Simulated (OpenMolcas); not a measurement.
**Cr³⁺ among point charges: CASSCF and CASPT2 levels and susceptibility**

How does a field of 3 point charges split the states of Cr³⁺, and what χT follows?

Method: state-averaged CASSCF and CASPT2, spin-orbit coupling by RASSI with atomic mean-field integrals. Code: OpenMolcas 26.06.

## (1) The atom as given

```
Species                           : Cr³⁺ (chromium, Z = 24, 21 electrons)
Basis                             : ANO-RCC-VDZP [5s4p2d1f], 34 functions
Scalar Hamiltonian                : DKH2, point nucleus
Inactive shells                   : 1s 2s 2p 3s 3p
Active space                      : 3 electrons in 5 orbitals (3d)
Some configurations of this space : 3d3
Orbitals                          : optimised for each spin and parity, averaged over all roots
```

The outer shells:

3d3
```
3d [↑ ][↑ ][↑ ][  ][  ]
```

The ion sits among 3 point charges of -1 e arranged as a planar triangle (D3h), 1.61 Å from the ion.

Each step is its own input file, run in one work folder so that later steps find the files of earlier ones. Labels, J, g values, rates, χT and fits are worked out afterwards by a script from the matrices that RASSI stores.

## (2) Basis and integrals

The input, a.inp:

```
&GATEWAY
Coord
1

Cr 0.0 0.0 0.0
Basis=ANO-RCC-VDZP
Group=NoSym
NoMove
AngMom=0.0 0.0 0.0
AMFI
XField
3 Angstrom 0
1.610000 0.000000 0.000000 -1.000000
-0.805000 1.394301 0.000000 -1.000000
-0.805000 -1.394301 0.000000 -1.000000
&SEWARD
```

On the command line:

```sh
OMP_NUM_THREADS=1 MOLCAS_MEM=1689 MOLCAS_PROJECT=a pymolcas a.inp > a.log
```

Output:

```text
Basis set label: CR.ANO-RCC...5S4P2D1F.

      Electronic valence basis set:
      ------------------
      Associated Effective Charge  24.000000 au
      Associated Actual Charge     24.000000 au
      Nuclear Model: Point charge

      Shell  nPrim  nBasis  Cartesian Spherical Contaminant
         s      21       5        X
         p      15       4        X
         d      10       2                 X
         f       6       1                 X
                  Relativistic Douglas-Kroll-Hess integrals:
                    - DKH order of Hamiltonian: 2
                    - DKH order of Properties : 0
                  Atomic mean-field integrals
```

## (3) Reference wave functions, quartets, 10 roots

The input, a.inp:

```
&RASSCF
FileOrb=start.orb
Symmetry=1
Spin=4
nActEl=3 0 0
Inactive=9
Ras2=5
CIRoot=10 10 1
SDav=10
CIMx=300
Iter=120 100
PrWF=0.3
OrbListing=Nothing
MaxOrb=0
>>> COPY $Project.JobIph JOB001
```

start.orb holds the contracted functions of the basis, ordered by shell, or the orbitals of the step before.

Output, shortened:

```text
[...]
      Number of active orbitals                  5
[...]
      Spin quantum number                      1.5
[...]
      Active orbitals                            5
[...]
      Number of CSFs                            10
      Number of root(s) required                10
[...]
      Convergence after  8 iterations
[...]
      Natural orbitals and occupation numbers for root  1
      sym 1:   0.500000   0.500000   1.000000   0.500000   0.500000
      Natural orbitals and occupation numbers for root  2
      sym 1:   0.500000   0.500000   1.000000   0.500000   0.500000
      Natural orbitals and occupation numbers for root  3
      sym 1:   1.000000   1.000000   0.000000   1.000000   0.000000
::    RASSCF root number  1 Total energy:  -1050.73702809
::    RASSCF root number  2 Total energy:  -1050.73701889
::    RASSCF root number  3 Total energy:  -1050.73245294
[...]
::    RASSCF root number  7 Total energy:  -1050.72492201
::    RASSCF root number  8 Total energy:  -1050.66320256
::    RASSCF root number  9 Total energy:  -1050.63017189
::    RASSCF root number 10 Total energy:  -1050.63017189
```

## (4) Reference wave functions, doublets, 40 roots

The input, a.inp:

```
&RASSCF
FileOrb=start.orb
Symmetry=1
Spin=2
nActEl=3 0 0
Inactive=9
Ras2=5
CIRoot=40 40 1
SDav=40
CIMx=300
Iter=120 100
PrWF=0.3
OrbListing=Nothing
MaxOrb=0
>>> COPY $Project.JobIph JOB002
```

Output, shortened:

```text
[...]
      Number of active orbitals                  5
[...]
      Spin quantum number                      0.5
[...]
      Active orbitals                            5
[...]
      Number of CSFs                            40
      Number of root(s) required                40
[...]
      Convergence after  7 iterations
[...]
      Natural orbitals and occupation numbers for root  1
      sym 1:   0.375173   0.874451   0.500753   0.874451   0.375173
      Natural orbitals and occupation numbers for root  2
      sym 1:   0.269832   1.144525   0.467713   0.795661   0.322269
      Natural orbitals and occupation numbers for root  3
      sym 1:   0.269322   0.795661   0.467526   1.144525   0.322966
::    RASSCF root number  1 Total energy:  -1050.66069526
::    RASSCF root number  2 Total energy:  -1050.66026579
::    RASSCF root number  3 Total energy:  -1050.66026579
[...]
::    RASSCF root number 27 Total energy:  -1050.59037597
::    RASSCF root number 28 Total energy:  -1050.59037597
::    RASSCF root number 29 Total energy:  -1050.54602648
::    RASSCF root number 30 Total energy:  -1050.54602648
```

## (5) State interaction with spin-orbit coupling

The input, a.inp:

```
&RASSI
NrOfJobIphs=2 10 40
1 2 3 4 5 6 7 8 9 10
1 2 3 4 5 6 7 8 9 10 11 12 13 14 15 16 17 18 19 20 21 22 23 24 25 26 27
28 29 30 31 32 33 34 35 36 37 38 39 40
IphNames
JOB001
JOB002
EJob
SpinOrbit
DIPRint=1.0
SOCoupling=1000.0
Subsets=2
Property=9
'ANGMOM' 1 'ANGMOM' 2 'ANGMOM' 3 'MLTPL  1' 1 'MLTPL  1' 2 'MLTPL  1' 3
'AMFI' 1 'AMFI' 2 'AMFI' 3
SOProperty=3
'ANGMOM' 1 'ANGMOM' 2 'ANGMOM' 3
```

Output, shortened:

```text
SPIN-FREE ENERGIES:
  (Shifted by EMIN (a.u.) =      -1050.7370280914)
 SF State       Relative EMIN(au)   Rel lowest level(eV)    D:o, cm**(-1)      L_eff
     1             0.0000000000        0.0000000000              0.0000         3.0
     2             0.0000092027        0.0002504179              2.0198         3.0
     3             0.0045751556        0.1244963266           1004.1306         3.0
     4             0.0045751581        0.1244963934           1004.1311         3.0
     5             0.0063267657        0.1721600660           1388.5646         2.6
     6             0.0121060818        0.3294232677           2656.9778         2.9
     7             0.0121060823        0.3294232824           2656.9780         2.9
     8             0.0738255288        2.0088949785          16202.8307         1.6
    11             0.0763328273        2.0771220456          16753.1191         3.9
    12             0.0767623025        2.0888086616          16847.3780         3.8
[...]
Eigenvalues of complex Hamiltonian:
   -----------------------------------
  (Shifted by EMIN (a.u.) =      -1050.7370280914)
 SO State       Relative EMIN(au)   Rel lowest level(eV)    D:o, cm**(-1)     J-value
     1            -0.0022568192        0.0000000000              0.0000         1.4
     2            -0.0022568192        0.0000000000              0.0000         1.4
     3            -0.0009140180        0.0365394827            294.7108         1.8
     4            -0.0009140180        0.0365394827            294.7108         1.8
     5             0.0005062235        0.0751862228            606.4178         1.8
     6             0.0005062235        0.0751862228            606.4178         1.8
     7             0.0020151306        0.1162456764            937.5846         1.7
     8             0.0020151306        0.1162456764            937.5846         1.7
     9             0.0029614716        0.1419969261           1145.2824         2.4
    10             0.0029614716        0.1419969261           1145.2824         2.4
    11             0.0039670538        0.1693602116           1365.9822         2.8
[...]
```

These steps took 12 s in all on 1 thread of Intel Xeon Platinum 8559C (Emerald Rapids), shared host.

States without spin-orbit coupling:

```
state  degeneracy  E (cm-1)  free-ion L (%)
  4A2           1         0         F (100)
  4A1           1         2         F (100)
   4E           2      1004         F (100)
  4A2           1      1389          F (77)
   4E           2      2657          F (95)
  4A2           1     16203          P (77)
  2A1           1     16753          G (96)
   2E           2     16847          G (86)
   2E           2     18320          G (95)
  2A2           1     18404          H (92)
   2E           2     19029          H (89)
  2A2           1     19067          G (88)
  2A1           1     19085          G (87)
   2E           2     19854          G (84)
   2E           2     20329          H (66)
   2E           2     21995          P (77)
   4E           2     23452          P (95)
   2E           2     24261          D (69)
  2A1           1     25229          H (86)
  2A2           1     25238          H (86)
  2A2           1     26176          P (93)
   2E           2     29295          D (76)
   2E           2     29961          H (84)
  2A1           1     30249          D (98)
```

With spin-orbit coupling:

| E (cm-1) | Degeneracy | Label | 2S+1 | g |
| --- | --- | --- | --- | --- |
| 0.0 | 2 | E3/2 | 4 | 0.00 0.00 0.03 |
| 294.7 | 2 | E1/2 | 4 | 0.02 0.02 4.06 |
| 606.4 | 2 | E1/2 | 4 | 0.02 0.02 8.05 |
| 937.6 | 2 | E3/2 | 4 | 0.00 0.00 12.00 |
| 1145 | 2 | E1/2 | 4 | 0.10 0.10 1.95 |
| 1366 | 2 | E3/2 | 4 | 0.00 0.00 2.04 |
| 1597 | 2 | E1/2 | 4 | 0.00 0.00 5.97 |
| 1752 | 2 | E1/2 | 4 | 1.97 2.86 2.86 |
| 1828 | 2 | E3/2 | 4 | 0.00 0.00 5.88 |
| 1830 | 2 | E1/2 | 4 | 0.00 0.00 9.94 |
| 3024 | 2 | E1/2 | 4 | 2.63 2.63 3.52 |
| 3211 | 2 | E1/2 | 4 | 0.46 3.85 3.85 |
| 3291 | 2 | E3/2 | 4 | 0.00 0.00 4.01 |
| 3339 | 2 | E1/2 | 4 | 0.00 0.00 7.95 |
| 16665 | 2 | E3/2 | 4 | 0.00 0.00 5.99 |
| 16669 | 2 | E1/2 | 4 | 2.00 3.90 3.90 |
| 17065 | 2 | E1/2 | 2 | 1.25 2.69 2.69 |
| 17281 | 2 | E3/2 | 2 | 0.00 0.00 3.97 |
| 17430 | 2 | E1/2 | 2 | 0.77 4.59 4.59 |
| 18581 | 2 | E3/2 | 2 | 0.00 0.00 2.11 |
| 18939 | 2 | E1/2 | 2 | 0.56 0.56 1.86 |
| 18962 | 2 | E1/2 | 2 | 0.01 0.01 5.98 |
| 19283 | 2 | E1/2 | 2 | 0.08 0.08 4.01 |
| 19514 | 2 | E1/2 | 2 | 0.11 2.43 2.43 |

The table of states holds 24 of 33 computed; the rest, higher up, is left out. Labels of spin-orbit levels are those of the rotation subgroup (D3 for D3h). Principal g values are given for doublets only; a zero marks a field direction without first-order Zeeman splitting.

Powder χT (cm³ K/mol): 0.01 at 2 K, 0.02 at 5 K, 0.03 at 10 K, 0.06 at 20 K, 0.16 at 50 K, 0.32 at 100 K, 0.49 at 150 K, 0.65 at 200 K, 0.82 at 250 K, 0.98 at 300 K.

## (6) CASPT2: IPEA 0.25, imaginary shift 0.1 (closed shells correlated: 3s 3p)

The input, a.inp:

```
>>> COPY JOB001 $Project.JobIph
&CASPT2
Multistate=10 1 2 3 4 5 6 7 8 9 10
NoMult
Frozen=5
IPEA=0.25
Imaginary=0.1
MaxIter=60
WThr=0.0 0.3 0.05
PrWF=0.5
NoMix
>>> COPY JOB002 $Project.JobIph
&CASPT2
Multistate=40 1 2 3 4 5 6 7 8 9 10 11 12 13 14 15 16 17 18 19 20 21 22
23 24 25 26 27 28 29 30 31 32 33 34 35 36 37 38 39 40
NoMult
Frozen=5
IPEA=0.25
Imaginary=0.1
MaxIter=60
WThr=0.0 0.3 0.05
PrWF=0.5
NoMix
```

Output, shortened:

```text
[...]
      Active orbitals                            5
[...]
      E2 (Variational):          -0.2599206297
      Total energy:           -1050.9969487210
[...]
::    CASPT2 Root  1     Total energy:  -1050.99694872
::    CASPT2 Root  2     Total energy:  -1050.99679281
[...]
::    CASPT2 Root 27     Total energy:  -1050.85248921
::    CASPT2 Root 28     Total energy:  -1050.85248882
::    CASPT2 Root 29     Total energy:  -1050.82671964
::    CASPT2 Root 30     Total energy:  -1050.82658393
```

Time for this run: 4.2 s (1 thread of Intel Xeon Platinum 8559C (Emerald Rapids), shared host).

SS-CASPT2: lowest energy less the reference's lowest, -0.2599 hartree; reference weights 0.948 to 0.960.

States without spin-orbit coupling:

| state | degeneracy | E (cm-1) | free-ion L (%) |
| --- | --- | --- | --- |
| 4A2 | 1 | 0 | F (100) |
| 4A1 | 1 | 34 | F (100) |
| 4A2 | 1 | 767 | F (77) |
| 4E | 2 | 2066 | F (100) |
| 4E | 2 | 2614 | F (95) |
| 2A1 | 1 | 14434 | G (96) |
| 4A2 | 1 | 14437 | P (77) |
| 2E | 2 | 14707 | G (86) |
| 2E | 2 | 16245 | G (95) |
| 2A2 | 1 | 17084 | H (92) |
| 2A2 | 1 | 17134 | G (88) |
| 2A1 | 1 | 17139 | G (87) |
| 2E | 2 | 17645 | H (89) |
| 2E | 2 | 18182 | H (66) |
| 2E | 2 | 18424 | G (84) |
| 2E | 2 | 18668 | P (77) |
| 2E | 2 | 20673 | D (69) |
| 4E | 2 | 21632 | P (95) |
| 2A2 | 1 | 23190 | P (93) |
| 2A1 | 1 | 23833 | H (86) |
| 2A2 | 1 | 23837 | H (86) |
| 2E | 2 | 25221 | D (76) |
| 2A1 | 1 | 26190 | D (98) |
| 2E | 2 | 29599 | H (84) |

With spin-orbit coupling:

| E (cm-1) | Degeneracy | Label | 2S+1 | g |
| --- | --- | --- | --- | --- |
| 0 | 2 | E3/2 | 4 |  |
| 300 | 2 | E1/2 | 4 | 0.41 0.41 3.97 |
| 610 | 2 | E1/2 | 4 | 0.40 0.40 7.97 |
| 930 | 2 | E3/2 | 4 | 0.00 0.00 11.99 |
| 1130 | 2 | E1/2 | 4 | 1.98 2.92 2.92 |
| 1180 | 2 | E3/2 | 4 | 0.00 0.00 5.96 |
| 2140 | 2 | E1/2 | 4 | 0.28 0.28 1.85 |
| 2330 | 2 | E3/2 | 4 | 0.00 0.00 2.22 |
| 2550 | 2 | E1/2 | 4 | 0.00 0.00 6.22 |
| 2850 | 2 | E1/2 | 4 | 0.00 0.00 9.98 |
| 2950 | 2 | E1/2 | 4 | 1.71 1.71 3.82 |
| 3150 | 2 | E1/2 | 4 | 0.03 2.49 2.49 |
| 3260 | 2 | E3/2 | 4 | 0.00 0.00 3.79 |
| 3330 | 2 | E1/2 | 4 | 0.00 0.00 7.74 |
| 14750 | 2 | E1/2 | 2 | 0.86 0.86 1.66 |
| 14860 | 2 | E3/2 | 4 | 0.00 0.00 5.98 |
| 14900 | 2 | E1/2 | 4 | 1.87 2.92 2.92 |
| 15120 | 2 | E3/2 | 2 | 0.00 0.00 3.97 |
| 15260 | 2 | E1/2 | 2 | 0.47 3.80 3.80 |
| 16500 | 2 | E3/2 | 2 | 0.00 0.00 2.04 |
| 16860 | 2 | E1/2 | 2 | 0.01 0.01 5.98 |
| 17310 | 2 | E1/2 | 2 | 0.02 0.02 4.02 |
| 17550 | 2 | E1/2 | 2 | 0.96 0.96 1.83 |
| 17870 | 2 | E1/2 | 2 | 0.01 0.01 7.98 |

Powder χT (cm³ K/mol): 0.01 at 2 K, 0.02 at 5 K, 0.03 at 10 K, 0.06 at 20 K, 0.16 at 50 K, 0.33 at 100 K, 0.50 at 150 K, 0.67 at 200 K, 0.85 at 250 K, 1.01 at 300 K.

## (7) The methods side by side

A. CASSCF
B. SS-CASPT2, IPEA 0.25, imaginary shift 0.1 (closed shells correlated: 3s 3p)

```
method  ground state  first state of that spin (cm-1)  first gap with spin-orbit (cm-1)  χT at 300 K
     A           4A2                         4A1 2.02                             294.7         0.98
     B           4A2                        4A1 34.22                             301.0         1.01
```

## (8) Results

```
                                            quantity                                                                        value
                                              method  SS-CASPT2, IPEA 0.25, imaginary shift 0.1 (closed shells correlated: 3s 3p)
                              spin-free ground state                                              4A2, 1-fold in its orbital part
first state of the same spin within the active space                                                             4A1 at 34.2 cm⁻¹
                                        lowest level                                            2-fold E3/2, g = 0.00, 0.00, 0.00
                                          next level                                                                   301.0 cm⁻¹
                                         χT at 300 K                                                               1.01 cm³ K/mol
                           effective moment at 300 K                                                                      2.84 μB
```

Cost by method:

```csv
method,time of its own steps,time with the reference
A. CASSCF,12 s,12 s
"B. SS-CASPT2, IPEA 0.25, imaginary shift 0.1, +3s 3p",4.2 s,16 s
```

Times are of one thread on a shared host.

The spin-free ground state (4A2) comes to 100 % from free-ion F terms and keeps the highest spin of the shell. χT at 300 K is 1.01, against 1.88 cm³ K/mol for the spin alone, so spin-orbit coupling lowers it. CASPT2 does not keep the components of a term degenerate, and the means are used. The field of point charges can differ much from that of real complexes. This is an electrostatic model: the charges have no orbitals.
